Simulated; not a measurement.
# C3N: a trial structure relaxed, part 3 of 3

The task: take a trial cell of C3N to zero force and stress.

DFT PBE, scalar-relativistic, plane waves, PAW. Earlier steps stand in the parts before.

## Step 6: Full relaxation

The end of the coarse run is made exact in the group found at a tolerance of 0.06 Å and reduced to its primitive cell.

input.yaml

```yaml
crystal:
  lattice:
    - [0.0, 2.395459185, 2.395459185]
    - [2.395459185, 0.0, 2.395459185]
    - [2.395459185, 2.395459185, 0.0]
  atoms:
    - { symbol: C, position: [0.25, 0.25, 0.25] }
    - { symbol: C, position: [0.75, 0.75, 0.75] }
    - { symbol: C, position: [0.5, 0.5, 0.5] }
    - { symbol: "N", position: [0.0, 0.0, 0.0] }
basis:
  ecutwfc: 420
kpoints:
  mp_grid: { grid: [16, 16, 16] }
hamiltonian:
  xc: pbe
scf:
  occupations: { method: gaussian, width: 0.1 }
output:
  forces: true
  stress: true
  eigenvalues: true
relax:
  adjacent_minimum: "off"
  f_tol: 0.01
  max_steps: 80
  cell: { stress_tol: 0.05 }
```

On the command line:

```bash
dft run input.yaml --threads 1 --pin off --max-ram 2560MiB --backend cpu --events-out ev --progress --plain --runs-dir out
```

Log:

```text
Warning: RAYON_NUM_THREADS=1 ignored (pool sized by the plan → 1); use --threads N
Engine: dft, aarch64-unknown-linux-gnu
Pseudopotentials: kind: paw
Pseudopotential: C, paw, valence charge 4, recommended cutoff 420 eV (normal), C.paw
Pseudopotential: N, paw, valence charge 5, recommended cutoff 420 eV (normal), N.paw
Functional definition: PBE
  parameter kappa = 0.804
  parameter beta = 0.06672455060314922
  exchange = pbe_x(kappa = kappa, mu = beta*pi^2/3)
  correlation = pbe_c(beta = beta)
Crystal: 4 atoms, lattice volume = 27.491 Å³
Basis set: ecut = 420 eV, 537 PW (Γ), exchange–correlation on 48×48×48 points (8 copies of the dense FFT grid, shifted against one another)
Bands: 13, of which v1, the nominal top of the filled ones, is band 9 counted from 1 (8 counted from 0)
Symmetry: 48 space group operations
Space group: Fm-3m (ITA 225), of the structure as read, at distance tolerance 3.0e-5 Å
k-points: 145 of 4096
Non-local potential: C, projectors of the file, l = 0: 2, l = 1: 2, l = 2: 1
Non-local potential: N, projectors of the file, l = 0: 2, l = 1: 2, l = 2: 1
PAW form: soft (Blöchl's): semilocal exchange-correlation on the pseudo side does not see the compensation charge
PAW one-centre angular grid: C, 110 points (default); XC on 64 Gauss nodes
PAW one-centre angular grid: N, 110 points (default); XC on 64 Gauss nodes
Initial density: superposition of atomic densities (neutral atoms: chi_scale 0, normalization atom), corrected by the library's trained network
Initial wavefunctions: pseudopotential atomic-orbital guess
Functional: x = pbe(κ = 0.804, μ = 0.2195149727645171), c = pbe(β = 0.06672455060314922)
SCF iter   1: F=—  HF=-1119.535439 eV  |F-HF|=—  |Δ(HF+E_count)|=         —  Δρ=7.48e-3  dr2=1.55e-2  ethr=1.77e-3  ⟨swp⟩=5.0  Hψ=21953  notcnv=0  defer=45
automatic band count: the SCF goes on with 17 bands, as 13 were too few: the levels above may hold too much charge
preconditioner: auto → none  [metal: Δε(μ)=0.002 eV  Ē_g=13.127 eV  σ=0.100 eV  W_gap=0.01  n_scr=8 (ndim 8)  ℏωp=29.2 eV  f_vac=0.000  D(μ)=1.81/eV (n_scr^D=14)  sad-step TF]
SCF iter   2: F=—  HF=-1119.533858 eV  |F-HF|=—  |Δ(HF+E_count)|=   1.58e-3  Δρ=4.97e-3  dr2=7.52e-3  ethr=9.12e-5  ⟨swp⟩=1.0  Hψ=3625  notcnv=0  defer=48
SCF iter   3: F=—  HF=-1119.532824 eV  |F-HF|=—  |Δ(HF+E_count)|=   1.03e-3  Δρ=3.63e-4  dr2=2.19e-5  ethr=4.42e-5  ⟨swp⟩=1.0  Hψ=2314  notcnv=0  defer=48
SCF iter   4: F=—  HF=-1119.532828 eV  |F-HF|=—  |Δ(HF+E_count)|=   3.90e-6  Δρ=6.59e-5  dr2=6.47e-7  ethr=1.29e-7  ⟨swp⟩=2.4  Hψ=3357  notcnv=0  defer=48
iter 5 did not close the SCF: its close was put off for the readings that it lacked (scf_convergence_deferred on its scf_iter line)
SCF iter   5: F=-1119.532829 eV  HF=-1119.532829 eV  |F-HF|=2.00e-9  |Δ(HF+E_count)|=   4.83e-7  Δρ=7.11e-6  dr2=7.21e-9  ethr=3.81e-9  ⟨swp⟩=2.1  Hψ=3436  notcnv=0  defer=48
SCF iter   6: F=-1119.532829 eV  HF=-1119.532829 eV  |F-HF|=6.07e-11  |Δ(HF+E_count)|=   2.20e-9  Δρ=6.34e-7  dr2=9.33e-11  ethr=4.24e-11  ⟨swp⟩=4.3  Hψ=8682  notcnv=0
SCF 1 converged in 6 iterations: F = -1119.532829 eV  dr2 = 9.33e-11
relax step   1: F+E_penalty+E_count = -1119.53282870 eV  Δ(F+E_penalty+E_count) = +0.000e0 eV  max|allowed force component| = 6.939e-18 eV/Å  Δτ_max = 0.0000 Å  P = -1.247 GPa  Ω = 27.491 Å³  (6 SCF iters, dr2 threshold 1.00e-7 eV, accepted)
Crystal: 4 atoms, lattice volume = 27.392 Å³
Basis set: ecut = 420 eV, 531 PW (Γ), exchange–correlation on 48×48×48 points (8 copies of the dense FFT grid, shifted against one another)
Bands: 17, of which v1, the nominal top of the filled ones, is band 9 counted from 1 (8 counted from 0)
Initial density: handed on by an earlier stage of this run
Initial wavefunctions: those handed on with the density
iter 1 solved again at ethr=1.14e-7 eV; its pass at ethr=3.10e-3 eV (dr2=1.94e-5 eV) is discarded
SCF iter   1: F=—  HF=-1119.533807 eV  |F-HF|=—  |Δ(HF+E_count)|=         —  Δρ=2.62e-4  dr2=1.81e-5  ethr=1.14e-7  ⟨swp⟩=1.2  Hψ=11830  notcnv=0
preconditioner: auto → none  [metal: Δε(μ)=0.014 eV  Ē_g=13.165 eV  σ=0.100 eV  W_gap=0.08  n_scr=8 (ndim 8)  ℏωp=29.3 eV  f_vac=0.000  D(μ)=1.92/eV (n_scr^D=14)]
SCF iter   2: F=—  HF=-1119.533806 eV  |F-HF|=—  |Δ(HF+E_count)|=   1.00e-6  Δρ=1.15e-4  dr2=3.43e-6  ethr=1.07e-7  ⟨swp⟩=1.0  Hψ=2465  notcnv=0
iter 3 did not close the SCF: its close was put off for the readings that it lacked (scf_convergence_deferred on its scf_iter line)
SCF iter   3: F=-1119.533806 eV  HF=-1119.533806 eV  |F-HF|=9.33e-9  |Δ(HF+E_count)|=   1.07e-7  Δρ=8.96e-6  dr2=6.52e-9  ethr=2.02e-8  ⟨swp⟩=2.0  Hψ=3571  notcnv=0
iter 4 did not close the SCF: its close was put off for the readings that it lacked (scf_convergence_deferred on its scf_iter line)
SCF iter   4: F=-1119.533806 eV  HF=-1119.533806 eV  |F-HF|=4.32e-12  |Δ(HF+E_count)|=   9.78e-9  Δρ=7.16e-7  dr2=7.63e-11  ethr=3.83e-11  ⟨swp⟩=2.7  Hψ=3646  notcnv=0
iter 5 did not close the SCF: its close was put off for the readings that it lacked (scf_convergence_deferred on its scf_iter line)
SCF iter   5: F=-1119.533806 eV  HF=-1119.533806 eV  |F-HF|=4.55e-13  |Δ(HF+E_count)|=  3.02e-11  Δρ=4.90e-8  dr2=5.78e-13  ethr=1.00e-12  ⟨swp⟩=1.0  Hψ=2465  notcnv=0
SCF iter   6: F=-1119.533806 eV  HF=-1119.533806 eV  |F-HF|=2.27e-13  |Δ(HF+E_count)|=  2.27e-13  Δρ=5.24e-9  dr2=6.16e-15  ethr=1.00e-12  ⟨swp⟩=1.0  Hψ=5510  notcnv=0
SCF 2 converged in 6 iterations: F = -1119.533806 eV  dr2 = 6.16e-15
relax step   2: F+E_penalty+E_count = -1119.53380581 eV  Δ(F+E_penalty+E_count) = -9.771e-4 eV  max|allowed force component| = 1.422e-16 eV/Å  Δτ_max = 0.0000 Å  P = -0.605 GPa  Ω = 27.392 Å³  energy of the carried Pulay correction = +4.030e-4 eV  (6 SCF iters, dr2 threshold 4.00e-7 eV, accepted)
Crystal: 4 atoms, lattice volume = 27.299 Å³
iter 1 solved again at ethr=9.67e-8 eV; its pass at ethr=3.10e-3 eV (dr2=1.64e-5 eV) is discarded
SCF iter   1: F=—  HF=-1119.534361 eV  |F-HF|=—  |Δ(HF+E_count)|=         —  Δρ=2.45e-4  dr2=1.53e-5  ethr=9.67e-8  ⟨swp⟩=1.2  Hψ=11859  notcnv=0
preconditioner: auto → none  [metal: Δε(μ)=0.013 eV  Ē_g=13.196 eV  σ=0.100 eV  W_gap=0.07  n_scr=8 (ndim 8)  ℏωp=29.3 eV  f_vac=0.000  D(μ)=1.93/eV (n_scr^D=14)]
SCF iter   2: F=—  HF=-1119.534359 eV  |F-HF|=—  |Δ(HF+E_count)|=   1.51e-6  Δρ=1.07e-4  dr2=2.87e-6  ethr=8.99e-8  ⟨swp⟩=1.0  Hψ=2465  notcnv=0
iter 3 did not close the SCF: its close was put off for the readings that it lacked (scf_convergence_deferred on its scf_iter line)
SCF iter   3: F=-1119.534359 eV  HF=-1119.534359 eV  |F-HF|=8.29e-9  |Δ(HF+E_count)|=   5.19e-8  Δρ=8.56e-6  dr2=5.99e-9  ethr=1.69e-8  ⟨swp⟩=2.0  Hψ=3581  notcnv=0
iter 4 did not close the SCF: its close was put off for the readings that it lacked (scf_convergence_deferred on its scf_iter line)
SCF iter   4: F=-1119.534359 eV  HF=-1119.534359 eV  |F-HF|=9.09e-12  |Δ(HF+E_count)|=   8.73e-9  Δρ=6.57e-7  dr2=6.78e-11  ethr=3.53e-11  ⟨swp⟩=2.8  Hψ=3696  notcnv=0
iter 5 did not close the SCF: its close was put off for the readings that it lacked (scf_convergence_deferred on its scf_iter line)
SCF iter   5: F=-1119.534359 eV  HF=-1119.534359 eV  |F-HF|=0.00e0  |Δ(HF+E_count)|=  2.25e-11  Δρ=4.72e-8  dr2=5.42e-13  ethr=1.00e-12  ⟨swp⟩=1.0  Hψ=2465  notcnv=0
SCF iter   6: F=-1119.534359 eV  HF=-1119.534359 eV  |F-HF|=4.55e-13  |Δ(HF+E_count)|=  4.55e-13  Δρ=4.67e-9  dr2=4.56e-15  ethr=1.00e-12  ⟨swp⟩=1.0  Hψ=5510  notcnv=0
SCF 3 converged in 6 iterations: F = -1119.534359 eV  dr2 = 4.56e-15
relax step   3: F+E_penalty+E_count = -1119.53435935 eV  Δ(F+E_penalty+E_count) = -5.535e-4 eV  max|allowed force component| = 1.524e-16 eV/Å  Δτ_max = 0.0000 Å  P = -0.001 GPa  Ω = 27.299 Å³  energy of the carried Pulay correction = +7.811e-4 eV  (6 SCF iters, dr2 threshold 4.00e-7 eV, accepted)
Initial wavefunctions: pseudopotential atomic-orbital guess (no wavefunctions were taken with the density)
iter 1 solved again at ethr=1.03e-8 eV; its pass at ethr=3.10e-3 eV (dr2=1.75e-6 eV) is discarded
SCF iter   1: F=—  HF=-1119.533594 eV  |F-HF|=—  |Δ(HF+E_count)|=         —  Δρ=3.62e-5  dr2=5.21e-8  ethr=1.03e-8  ⟨swp⟩=2.9  Hψ=18072  notcnv=0
SCF iter   2: F=—  HF=-1119.533594 eV  |F-HF|=—  |Δ(HF+E_count)|=   3.84e-7  Δρ=1.76e-5  dr2=1.06e-8  ethr=3.07e-10  ⟨swp⟩=2.1  Hψ=3728  notcnv=0
SCF iter   3: F=—  HF=-1119.533594 eV  |F-HF|=—  |Δ(HF+E_count)|=   3.43e-8  Δρ=1.49e-6  dr2=1.33e-10  ethr=6.25e-11  ⟨swp⟩=2.0  Hψ=3723  notcnv=0
iter 4 did not close the SCF: its close was put off for the readings that it lacked (scf_convergence_deferred on its scf_iter line)
SCF iter   4: F=-1119.533594 eV  HF=-1119.533594 eV  |F-HF|=6.82e-13  |Δ(HF+E_count)|=  2.50e-10  Δρ=7.44e-8  dr2=1.22e-12  ethr=1.00e-12  ⟨swp⟩=2.5  Hψ=3818  notcnv=0
iter 5 did not close the SCF: its close was put off for the readings that it lacked (scf_convergence_deferred on its scf_iter line)
SCF iter   5: F=-1119.533594 eV  HF=-1119.533594 eV  |F-HF|=2.27e-13  |Δ(HF+E_count)|=  4.55e-13  Δρ=1.08e-8  dr2=1.60e-14  ethr=1.00e-12  ⟨swp⟩=1.0  Hψ=2465  notcnv=0
iter 6 did not close the SCF: its close was put off for the readings that it lacked (scf_convergence_deferred on its scf_iter line)
SCF iter   6: F=-1119.533594 eV  HF=-1119.533594 eV  |F-HF|=0.00e0  |Δ(HF+E_count)|=  2.27e-13  Δρ=1.19e-9  dr2=3.22e-16  ethr=1.00e-12  ⟨swp⟩=1.0  Hψ=2465  notcnv=0
iter 7 did not close the SCF: its close was put off for the readings that it lacked (scf_convergence_deferred on its scf_iter line)
SCF iter   7: F=-1119.533594 eV  HF=-1119.533594 eV  |F-HF|=0.00e0  |Δ(HF+E_count)|=    0.00e0  Δρ=1.78e-10  dr2=4.22e-18  ethr=1.00e-12  ⟨swp⟩=1.0  Hψ=2465  notcnv=0
SCF iter   8: F=-1119.533594 eV  HF=-1119.533594 eV  |F-HF|=2.27e-13  |Δ(HF+E_count)|=    0.00e0  Δρ=2.42e-11  dr2=8.80e-20  ethr=1.00e-12  ⟨swp⟩=1.0  Hψ=5510  notcnv=0
SCF 4 converged in 8 iterations: F = -1119.533594 eV  dr2 = 8.80e-20
relax step   4: F+E_penalty+E_count = -1119.53359405 eV  Δ(F+E_penalty+E_count) = +7.653e-4 eV  max|allowed force component| = 1.581e-16 eV/Å  Δτ_max = 0.0000 Å  P = -0.047 GPa  Ω = 27.299 Å³  stress off target by 4.68e-2 GPa  SCF on the basis re-selected at this cell (its energy is not comparable with the rows above)  (8 SCF iters)
basis re-selected at this cell: Δ(F+E_penalty+E_count) = +7.653e-4 eV, ΔP = -0.046 GPa vs the last step (what re-selecting the basis moved, of the pressure what is left beyond the Pulay correction that the steps carried, after the strain that the cell walked since its last selection, with what the two solves' SCF thresholds leave and, on support functions, any second-order correction that the steps lacked; it is no measure of the basis error at this ecutwfc). This SCF's stress stands 4.68e-2 GPa from its target on what of the cell is left free (relax.cell.stress_tol is 5.00e-2 GPa) and its largest allowed force component is 1.58e-16 eV/Å (relax.f_tol is 1.00e-2 eV/Å): within both
SCF converged after 8 iterations
Free energy (F): -1119.533594 eV
Harris-Foulkes:  -1119.533594 eV  (|F-HF|=2.27e-13)
Internal energy: -1119.523924 eV  (E = F + TS)
E sigma→0 (E₀):  -1119.528759 eV
Entropy (-TS):   -0.009670 eV (-2.418 meV/atom)
Fermi energy:    10.845565 eV
--- Per-component energies (eV) ---
  E_band       = 58.662143
  E_kinetic    = 357.417015
  E_local      = -241.723933  (includes V_loc(G=0)·N_el)
  E_nonlocal   = 132.530343
  E_hartree    = 42.863806
  E_xc         = -197.141707
  E_vxc        = -245.800668  (∫ρ·V_xc dr)
  E_paw        = -417.174548  (= ΣΔE_a)
  E_vpaw       = -29.488300  (= ΣTr[D̂ρ^β])
  E_aug_tail   = 0.000074  (compensation charges beyond the density's cutoff)
  E_ewald      = -796.294973
  E_smearing   = -0.009670  (= −TS)
  E_closure    = 0.000000  (closes the sum)
  Σ components = -1119.533594   (vs F -1119.533594, Δ=0.00e0)
--- Forces (eV/Å), atoms counted from 1 ---
  atom   1  C      0.00000000     0.00000000     0.00000000
  atom   2  C     -0.00000000    -0.00000000    -0.00000000
  atom   3  C      0.00000000     0.00000000     0.00000000
  atom   4  N     -0.00000000     0.00000000     0.00000000
  max |Σ_I F_I| component: 1.97e-17 eV/Å
--- Stress (GPa, compression-positive) ---
       -0.046801      -0.000000      -0.000000
       -0.000000      -0.046801      -0.000000
       -0.000000      -0.000000      -0.046801
  P = ⅓ Tr σ = -0.0468 GPa (-0.468 kbar)
--- Band table (eV; the first three rows and the last of 145) ---
  k-point 0: bands = ["-9.1569", "2.0296", "5.9459", "7.0636", "7.0636", "7.0636", "8.1061", "8.1061", "8.1061", "9.1902", "9.1902", "9.1902", "10.1234", "18.7283", "18.7283", "18.7283", "23.4055"]
  k-point 1: bands = ["-9.0953", "1.8874", "5.4974", "6.7123", "6.8222", "6.8222", "8.3591", "8.3591", "8.4840", "9.1835", "9.1835", "9.3065", "10.7675", "18.5612", "18.6881", "18.6881", "23.6391"]
  k-point 2: bands = ["-8.9108", "1.4282", "4.4943", "6.4290", "6.4290", "6.8919", "7.8465", "8.4756", "8.4756", "9.4937", "9.4937", "10.6717", "11.8915", "18.0888", "18.5678", "18.5678", "24.3141"]
  k-point 144: bands = ["-4.6125", "-1.5634", "-1.5634", "-1.4846", "6.7348", "7.5597", "8.2234", "8.2234", "12.8570", "12.8570", "14.5658", "14.6075", "16.2425", "17.0809", "17.2395", "17.2395", "31.6268"]
--- Relaxed structure (3 steps of the walk, 3 accepted, 1 SCFs on fresh bases) ---
  F+E_penalty+E_count = -1119.53359405 eV   max|allowed force component| = 1.581e-16 eV/Å   (the final SCF, on the basis selected at the relaxed cell)
  cell:  # Å, volume = 27.2992 Å³
    - [-2.2164868343095814e-33, 2.3898647305831093, 2.3898647305831093]
    - [2.3898647305831093, -1.8725492220891293e-33, 2.3898647305831093]
    - [2.3898647305831093, 2.3898647305831093, -8.025210951810553e-34]
  atoms:
    - { symbol: C, position: [0.25, 0.25, 0.25] }
    - { symbol: C, position: [0.7499999999999999, 0.7499999999999999, 0.7499999999999999] }
    - { symbol: C, position: [0.5, 0.5, 0.5] }
    - { symbol: N, position: [2.0999623986117852e-35, 2.530485441366705e-35, -3.378445720105878e-35] }
```

Wall time 15 s (1 thread of Arm Neoverse V1, shared host); peak memory 0.34 GiB.

Step by step:

```
step  E - E(step 1) (eV/cell)  largest force component (eV/Å)  pressure (GPa)  volume (Å³)
   1                   0.0000                          0.0000           -1.25        27.49
   2                  -0.0010                          0.0000           -0.60        27.39
   3                  -0.0015                          0.0000            0.00        27.30
   4                  -0.0008                          0.0000           -0.05        27.30
```

Step 1 is the start. Step 4 repeats the geometry before it on a plane-wave basis chosen anew for that cell, so its energy need not be comparable with the rows above.

Lengths and angles in the start's conventional setting:

|  | before | after | change |
| --- | --- | --- | --- |
| a (Å) | 4.791 | 4.780 | -0.2 % |
| b (Å) | 4.791 | 4.780 | -0.2 % |
| c (Å) | 4.791 | 4.780 | -0.2 % |
| volume (Å³/atom) | 6.87 | 6.82 | -0.7 % |
| shortest distance (Å) | 2.075 | 2.070 | -0.2 % |
| space group (0.01 Å) | Fm-3m | Fm-3m | same |

Forces and stress were held to the start's 48 operations: a distortion of lower symmetry was not tested.

## Step 7: Results

The summary covers parts 1 to 3. Changes of volume or cell count from the first structure of part 1.

| quantity | value |
| --- | --- |
| symmetry at the end (tolerance 0.05 Å) | space group Fm-3m (No. 225) |
| conventional cell | a = 4.780 Å, b = 4.780 Å, c = 4.780 Å, α = 90.00°, β = 90.00°, γ = 90.00° |
| volume | 6.82 Å³/atom |
| energy over the elements (uncorrected; H, N, O, F and Cl as molecules) | +4.33 eV/atom |
| gap on the mesh | none (metal) |

In words: The space group Fm-3m (No. 225) is kept, and the volume per atom shrinks by 45.5 % from the first guess. The formation energy is positive, so the separate elements lie lower. No finished test with a distortion of lower symmetry is shown, so the end may be a saddle point. A spin-polarised run here lost its starting moments, which speaks against magnetism, though one start doesn't rule it out. Other magnetic orders were not searched.
